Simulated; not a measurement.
Geometry optimisation, DFT PBEsol, scalar-relativistic, plane waves, PAW.

input.yaml

```yaml
crystal:
  lattice:
    - [7.494059, 0.0, 0.0]
    - [0.0, 5.2991, 0.0]
    - [0.0, 0.0, 18.620544]
  atoms:
    - { symbol: Ca, position: [0.0, 0.0, 0.0537041] }
    - { symbol: F, position: [0.25, 0.25, 0.0537041] }
    - { symbol: F, position: [0.0, 0.25, 0.1543196] }
    - { symbol: Ca, position: [0.75, 0.5, 0.1543196] }
    - { symbol: F, position: [0.0, 0.75, 0.1543196] }
    - { symbol: F, position: [0.25, 0.75, 0.0537041] }
    - { symbol: Ca, position: [0.25, 0.5, 0.1543196] }
    - { symbol: F, position: [0.5, 0.75, 0.1543196] }
    - { symbol: F, position: [0.75, 0.75, 0.0537041] }
    - { symbol: Ca, position: [0.5, 0.0, 0.0537041] }
    - { symbol: F, position: [0.75, 0.25, 0.0537041] }
    - { symbol: F, position: [0.5, 0.25, 0.1543196] }
    - { symbol: Ca, position: [0.5, 0.0, 0.2549351] }
    - { symbol: F, position: [0.75, 0.25, 0.2549351] }
    - { symbol: F, position: [0.5, 0.25, 0.3555505] }
    - { symbol: Ca, position: [0.25, 0.5, 0.3555505] }
    - { symbol: F, position: [0.5, 0.75, 0.3555505] }
    - { symbol: F, position: [0.75, 0.75, 0.2549351] }
    - { symbol: Ca, position: [0.75, 0.5, 0.3555505] }
    - { symbol: F, position: [0.0, 0.75, 0.3555505] }
    - { symbol: F, position: [0.25, 0.75, 0.2549351] }
    - { symbol: Ca, position: [0.0, 0.0, 0.2549351] }
    - { symbol: F, position: [0.25, 0.25, 0.2549351] }
    - { symbol: F, position: [0.0, 0.25, 0.3555505] }
    - { symbol: "N", position: [0.6565256, 0.0761648, 0.517737] }
    - { symbol: F, position: [0.7927779, -0.0962032, 0.5287732] }
    - { symbol: F, position: [0.6939497, 0.3292181, 0.5287732] }
    - { symbol: F, position: [0.4828492, -0.0045206, 0.5287732] }
basis:
  ecutwfc: 420.0
kpoints:
  mp_grid: { grid: [2, 3, 1] }
hamiltonian:
  xc: pbesol
  pseudopotentials: { kind: paw, paw: { folder: soft_1 } }
scf:
  occupations: { method: gaussian, width: 0.05 }
  lower_state_search: "off"
relax:
  f_tol: 0.03
  max_steps: 60
  adjacent_minimum: "off"
  constraints: [{ sites: [0, 1, 5, 8, 9, 10] }]
```

Run as:

```bash
$ dft run input.yaml --threads 4 --pin off --max-ram 10240MiB --backend cpu --events-out ev --progress --plain --runs-dir out
```

Task: Where does it end, and by what steps?

Result: The run converged. Limits of this set-up: thin slab, slab without dipole correction, no dispersion correction for a molecule that may bind weakly, PAW files made for another functional, a typed lattice constant that wasn't relaxed here. After 14 steps the energy has fallen by 2.992 eV; F27 moved furthest, 0.67 Å. The start is strongly strained (largest force component 9 eV/Å). Joined: Ca19–F27 (3.38 → 2.75 Å).

```json
{"step": "0", "energy less start (eV)": "0.0000", "largest force component (eV/Å)": "8.946", "accepted": "yes"}
{"step": "1", "energy less start (eV)": "-2.0944", "largest force component (eV/Å)": "3.864", "accepted": "yes"}
{"step": "2", "energy less start (eV)": "-2.7999", "largest force component (eV/Å)": "2.061", "accepted": "yes"}
{"step": "3", "energy less start (eV)": "-2.9103", "largest force component (eV/Å)": "1.026", "accepted": "yes"}
{"step": "4", "energy less start (eV)": "-2.9581", "largest force component (eV/Å)": "0.062", "accepted": "yes"}
{"step": "5", "energy less start (eV)": "-2.9581", "largest force component (eV/Å)": "0.063", "accepted": "yes"}
{"step": "6", "energy less start (eV)": "-2.9647", "largest force component (eV/Å)": "0.043", "accepted": "yes"}
{"step": "7", "energy less start (eV)": "-2.9746", "largest force component (eV/Å)": "0.336", "accepted": "yes"}
{"step": "8", "energy less start (eV)": "-2.9789", "largest force component (eV/Å)": "0.404", "accepted": "yes"}
{"step": "9", "energy less start (eV)": "-2.9862", "largest force component (eV/Å)": "0.037", "accepted": "yes"}
{"step": "10", "energy less start (eV)": "-2.9862", "largest force component (eV/Å)": "0.039", "accepted": "yes"}
{"step": "11", "energy less start (eV)": "-2.9879", "largest force component (eV/Å)": "0.064", "accepted": "yes"}
{"step": "12", "energy less start (eV)": "-2.9908", "largest force component (eV/Å)": "0.100", "accepted": "yes"}
{"step": "13", "energy less start (eV)": "-2.9917", "largest force component (eV/Å)": "0.042", "accepted": "yes"}
{"step": "14", "energy less start (eV)": "-2.9919", "largest force component (eV/Å)": "0.022", "accepted": "yes"}
```

```xyz
28
Lattice="7.4941 0.0000 0.0000 0.0000 5.2991 0.0000 0.0000 0.0000 18.6205" Properties=species:S:1:pos:R:3
Ca 0.000 0.000 1.000
F 1.874 1.325 1.000
F -0.001 1.295 2.905
Ca 5.620 2.649 2.847
F 0.000 4.001 2.905
F 1.874 3.974 1.000
Ca 1.873 2.648 2.845
F 3.747 4.001 2.906
F 5.621 3.974 1.000
Ca 3.747 0.000 1.000
F 5.621 1.325 1.000
F 3.748 1.295 2.903
Ca 3.747 -0.003 4.933
F 5.619 1.334 4.834
F 3.740 1.356 6.824
Ca 1.871 2.647 6.634
F 3.745 3.931 6.832
F 5.621 3.964 4.834
Ca 5.624 2.649 6.647
F 0.001 3.933 6.832
F 1.873 3.964 4.831
Ca 0.000 -0.001 4.934
F 1.875 1.334 4.825
F 0.006 1.356 6.819
N 5.301 0.397 9.211
F 6.161 -0.020 10.208
F 5.503 1.801 9.255
F 4.083 0.283 9.824
```

Whether the end is a true minimum wasn't checked by a vibrational analysis.

Run time: 2.2 min on 4 threads of Arm Neoverse V2, with other jobs on the host, peak memory 1.7 GiB.
